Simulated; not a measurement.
# AlCo3: a scan of the volume, part 2 of 2

Aim, for AlCo3: follow the energy without spin against volume.

DFT r2SCAN, scalar-relativistic, plane waves, PAW. Earlier steps stand in the parts before.

## (7) V/V0 = 1, start: no spin polarisation

input.yaml

```yaml
crystal:
  lattice:
    - [3.574948, 0.0, 0.0]
    - [0.0, 3.574948, 0.0]
    - [0.0, 0.0, 3.574948]
  atoms:
    - { symbol: Al, position: [0.0, 0.0, 0.0] }
    - { symbol: Co, position: [0.5, 0.5, 0.0] }
    - { symbol: Co, position: [0.5, 0.0, 0.5] }
    - { symbol: Co, position: [0.0, 0.5, 0.5] }
basis:
  ecutwfc: 500
kpoints:
  mp_grid: { grid: [12, 12, 12] }
hamiltonian:
  xc: r2scan
scf:
  occupations: { method: gaussian, width: 0.1 }
  lower_state_search: "off"
output:
  forces: true
  stress: true
  eigenvalues: true
  write_density: true
  write_potential: true
  elf: true
  volumetric_format: npy
```

Launch:

```sh
$ dft run input.yaml --threads 1 --pin off --max-ram 2560MiB --backend cpu --events-out ev --progress --plain --runs-dir out
```

Log (excerpt; [...] marks lines left out):

```text
[...]
SCF converged after 9 iterations
Free energy (F): -15934.625747 eV
[...]
E sigma→0 (E₀):  -15934.608555 eV
Entropy (-TS):   -0.034384 eV (-8.596 meV/atom)
Fermi energy:    15.574360 eV
[...]
--- Forces (eV/Å), atoms counted from 1 ---
  atom   1  Al    -0.00000000    -0.00000000     0.00000000
  atom   2  Co     0.00000000    -0.00000000     0.00000000
  atom   3  Co    -0.00000000    -0.00000000     0.00000000
  atom   4  Co     0.00000000     0.00000000     0.00000000
[...]
--- Stress (GPa, compression-positive) ---
      -13.143133       0.000000      -0.000000
       -0.000000     -13.143133       0.000000
        0.000000       0.000000     -13.143133
  P = ⅓ Tr σ = -13.1431 GPa (-131.431 kbar)
--- Band table (eV; the first three rows and the last of 84) ---
[...]
```

Wall time 24 s (1 thread of Arm Neoverse V1, shared host); peak memory 0.46 GiB.

Density in a lattice plane of the grid's cell (edges 3.57 and 3.57 Å, at 0.000 of the third edge), which holds Al and Co.

Ten even steps from ' ' (0.06 e/Å³) to '@' (57.00 e/Å³):
```
                                                
                                                
                                                
                                                
                                                
                                                
                        ..                      
                    ..::--::..                  
                  ..--++##++--..                
                  ..==##@@##==..                
                  ..--++##++--..                
                    ..::--::..                  
                        ..                      
                                                
                                                
                                                
                                                
                                                
                                                
                                                
```
Columns run along the first of these edges and rows up along the second, over one cell in 24 and 20 even steps from the bottom left corner. Atoms in the plane (fractional): Al at (0.00, 0.00), Co at (0.50, 0.50).

ELF in the same plane.

Ten even steps from ' ' (0.02) to '@' (0.98):
```
          ::--======----------======--::        
        ..--======------::------======--..      
    ....--======----::::::::::----======--....  
..::::--======----::::......::::----======--::::
----========--::::..............::::--========--
==========--::::::::::::::::::::::::::--========
======----::::::::--====++====--::::::::----====
--------::::..::--==**%%%%%%**==--::..::::------
------::::....::--**%%@@@@@@%%**--::....::::----
------::::....::==##@@@@@@@@@@##==::....::::----
------::::....::--**%%@@@@@@%%**--::....::::----
--------::::..::--==**%%%%%%**==--::..::::------
======----::::::::--====++====--::::::::----====
==========--::::::::::::::::::::::::::--========
----========--::::..............::::--========--
..::::--======----::::......::::----======--::::
    ....--======----::::::::::----======--....  
        ..--======------::------======--..      
          ::--======----------======--::        
          ::--======----------======--::        
```
Columns run along the first of these edges and rows up along the second, over one cell in 24 and 20 even steps from the bottom left corner. Atoms in the plane (fractional): Al at (0.00, 0.00), Co at (0.50, 0.50).

Both are smooth fields of the valence electrons: close to the nuclei they are not physical.

Outside the cores ELF peaks at 0.54 beside Al, off the lines to its neighbours, 1.0 Å from Al.

Read-out: -3983.6521 eV/atom at zero smearing, pressure -13.14 GPa and no gap on the mesh.

## (8) V/V0 = 1.04, start: no spin polarisation

input.yaml: that of step 7 with these lines changed.

```diff
@@ -2,5 +2,5 @@
   lattice:
-    - [3.574948, 0.0, 0.0]
-    - [0.0, 3.574948, 0.0]
-    - [0.0, 0.0, 3.574948]
+    - [3.6219921844, 0.0, 0.0]
+    - [0.0, 3.6219921844, 0.0]
+    - [0.0, 0.0, 3.6219921844]
   atoms:
@@ -23,5 +23 @@
   eigenvalues: true
-  write_density: true
-  write_potential: true
-  elf: true
-  volumetric_format: npy
```

Launch:

```sh
$ dft run input.yaml --threads 1 --pin off --max-ram 2560MiB --backend cpu --events-out ev --progress --plain --runs-dir out
```

Log (excerpt; [...] marks lines left out):

```text
Warning: RAYON_NUM_THREADS=1 ignored (pool sized by the plan → 1); use --threads N
[...]
Pseudopotentials: kind: paw
Pseudopotential: Al, paw, valence charge 3, recommended cutoff 500 eV (meta_gga), Al.paw
Pseudopotential: Co, paw, valence charge 17, recommended cutoff 500 eV (meta_gga), Co.paw
Functional definition: r2SCAN
[...]
Crystal: 4 atoms, lattice volume = 47.516 Å³
Basis set: ecut = 500 eV, 1213 PW (Γ), exchange–correlation on 108×108×108 points (64 copies of the dense FFT grid, shifted against one another)
Bands: 33, of which v1, the nominal top of the filled ones, is band 27 counted from 1 (26 counted from 0)
Symmetry: 48 space group operations
Space group: Pm-3m (ITA 221), of the structure as read, at distance tolerance 3.6e-5 Å
k-points: 84 of 1728
[...]
SCF iter   1: F=-15934.411875 eV  HF=-15934.315228 eV  |F-HF|=9.66e-2  |Δ(HF+E_count)|=         —  Δρ=1.78e-2  dr2=5.63e-2  dr2_τ=9.28e-2  ethr=1.77e-3  ⟨swp⟩=5.9  Hψ=10244  notcnv=0
[...]
SCF iter  10: F=-15934.439992 eV  HF=-15934.439992 eV  |F-HF|=2.26e-9  |Δ(HF+E_count)|=   1.23e-9  Δρ=4.25e-6  dr2=3.55e-9  dr2_τ=9.18e-10  ethr=3.48e-11  ⟨swp⟩=2.0  Hψ=8877  notcnv=0
[...]
SCF converged after 10 iterations
Free energy (F): -15934.439992 eV
[...]
E sigma→0 (E₀):  -15934.421912 eV
Entropy (-TS):   -0.036160 eV (-9.040 meV/atom)
Fermi energy:    14.830336 eV
[...]
--- Forces (eV/Å), atoms counted from 1 ---
  atom   1  Al     0.00000000     0.00000000     0.00000000
  atom   2  Co     0.00000000     0.00000000     0.00000000
  atom   3  Co     0.00000000    -0.00000000    -0.00000000
  atom   4  Co     0.00000000     0.00000000    -0.00000000
[...]
--- Stress (GPa, compression-positive) ---
      -19.186580      -0.000000       0.000000
       -0.000000     -19.186580       0.000000
        0.000000       0.000000     -19.186580
  P = ⅓ Tr σ = -19.1866 GPa (-191.866 kbar)
--- Band table (eV; the first three rows and the last of 84) ---
[...]
```

Run time: 24 s. Hardware: 1 thread of Arm Neoverse V1, shared host; peak memory 0.47 GiB.

This run gives -3983.6055 eV/atom at zero smearing, pressure -19.19 GPa and no gap on the mesh.

## (9) V/V0 = 1.1, start: no spin polarisation

input.yaml: that of step 8 with these lines changed.

```diff
@@ -2,5 +2,5 @@
   lattice:
-    - [3.6219921844, 0.0, 0.0]
-    - [0.0, 3.6219921844, 0.0]
-    - [0.0, 0.0, 3.6219921844]
+    - [3.6903477342, 0.0, 0.0]
+    - [0.0, 3.6903477342, 0.0]
+    - [0.0, 0.0, 3.6903477342]
   atoms:
```

Launch:

```sh
$ dft run input.yaml --threads 1 --pin off --max-ram 2560MiB --backend cpu --events-out ev --progress --plain --runs-dir out
```

Log (excerpt; [...] marks lines left out):

```text
Warning: RAYON_NUM_THREADS=1 ignored (pool sized by the plan → 1); use --threads N
[...]
Pseudopotentials: kind: paw
Pseudopotential: Al, paw, valence charge 3, recommended cutoff 500 eV (meta_gga), Al.paw
Pseudopotential: Co, paw, valence charge 17, recommended cutoff 500 eV (meta_gga), Co.paw
Functional definition: r2SCAN
[...]
Crystal: 4 atoms, lattice volume = 50.258 Å³
Basis set: ecut = 500 eV, 1309 PW (Γ), exchange–correlation on 108×108×108 points (64 copies of the dense FFT grid, shifted against one another)
Bands: 33, of which v1, the nominal top of the filled ones, is band 27 counted from 1 (26 counted from 0)
Symmetry: 48 space group operations
Space group: Pm-3m (ITA 221), of the structure as read, at distance tolerance 3.7e-5 Å
k-points: 84 of 1728
[...]
the search or the solves at the SCF's close seem to have found levels that the self-consistency loop had missed (the run counts 2). By its estimate they hold under 1e-12 electrons; where the run keeps them, the occupations were computed again with them
[...]
SCF converged after 9 iterations
Free energy (F): -15934.050605 eV
[...]
E sigma→0 (E₀):  -15934.031271 eV
Entropy (-TS):   -0.038668 eV (-9.667 meV/atom)
Fermi energy:    13.815079 eV
[...]
--- Forces (eV/Å), atoms counted from 1 ---
  atom   1  Al    -0.00000000    -0.00000000    -0.00000000
  atom   2  Co     0.00000000    -0.00000000    -0.00000000
  atom   3  Co     0.00000000    -0.00000000    -0.00000000
  atom   4  Co     0.00000000    -0.00000000     0.00000000
[...]
--- Stress (GPa, compression-positive) ---
      -25.921429      -0.000000       0.000000
       -0.000000     -25.921429       0.000000
        0.000000       0.000000     -25.921429
  P = ⅓ Tr σ = -25.9214 GPa (-259.214 kbar)
--- Band table (eV; the first three rows and the last of 84) ---
[...]
```

It took 23 s on 1 thread of Arm Neoverse V1, shared host; peak memory 0.48 GiB.

Read-out: -3983.5078 eV/atom at zero smearing, pressure -25.92 GPa and no gap on the mesh.

## (10) V/V0 = 1.18, start: no spin polarisation

input.yaml: that of step 9 with these lines changed.

```diff
@@ -2,5 +2,5 @@
   lattice:
-    - [3.6903477342, 0.0, 0.0]
-    - [0.0, 3.6903477342, 0.0]
-    - [0.0, 0.0, 3.6903477342]
+    - [3.7777255043, 0.0, 0.0]
+    - [0.0, 3.7777255043, 0.0]
+    - [0.0, 0.0, 3.7777255043]
   atoms:
```

Launch:

```sh
$ dft run input.yaml --threads 1 --pin off --max-ram 2560MiB --backend cpu --events-out ev --progress --plain --runs-dir out
```

Log (excerpt; [...] marks lines left out):

```text
[...]
SCF converged after 9 iterations
Free energy (F): -15933.387333 eV
[...]
E sigma→0 (E₀):  -15933.366539 eV
Entropy (-TS):   -0.041586 eV (-10.397 meV/atom)
Fermi energy:    12.620677 eV
[...]
--- Forces (eV/Å), atoms counted from 1 ---
  atom   1  Al     0.00000000    -0.00000000    -0.00000000
  atom   2  Co    -0.00000000    -0.00000000    -0.00000000
  atom   3  Co     0.00000000    -0.00000000     0.00000000
  atom   4  Co     0.00000000     0.00000000     0.00000000
[...]
--- Stress (GPa, compression-positive) ---
      -31.722981       0.000000      -0.000000
        0.000000     -31.722981       0.000000
        0.000000       0.000000     -31.722981
  P = ⅓ Tr σ = -31.7230 GPa (-317.230 kbar)
--- Band table (eV; the first three rows and the last of 84) ---
[...]
```

Run time: 25 s. Hardware: 1 thread of Arm Neoverse V1, shared host; peak memory 0.53 GiB.

This run gives -3983.3416 eV/atom at zero smearing, pressure -31.72 GPa and no gap on the mesh.

## (11) The sweep of the volume side by side

The cell is scaled evenly at fixed fractional positions; V0 is the volume of the base cell. Start: no spin polarisation.

```csv
V/V0,energy above the lowest (meV/atom),pressure (GPa)
0.80,213,51.2
0.86,56.5,23.6
0.92,0.00,4.1
0.96,2.69,-5.5
1.00,29.9,-13.1
1.04,76.6,-19.2
1.10,174,-25.9
1.18,340,-31.7
```

## (12) Outcome

This closing draws on all 2 parts.

| quantity | value |
| --- | --- |
| lowest point, start “no spin polarisation” | V/V0 = 0.92 |

For the start “no spin polarisation” the lowest point lies at V/V0 = 0.92. The pressure passes through zero near V/V0 = 0.937, about 10.70 Å³/atom. The base cell is magnetic, so this curve without spin is not the ground state's. Spin polarisation is off in the runs that give these values; a magnetic solution could lie lower.
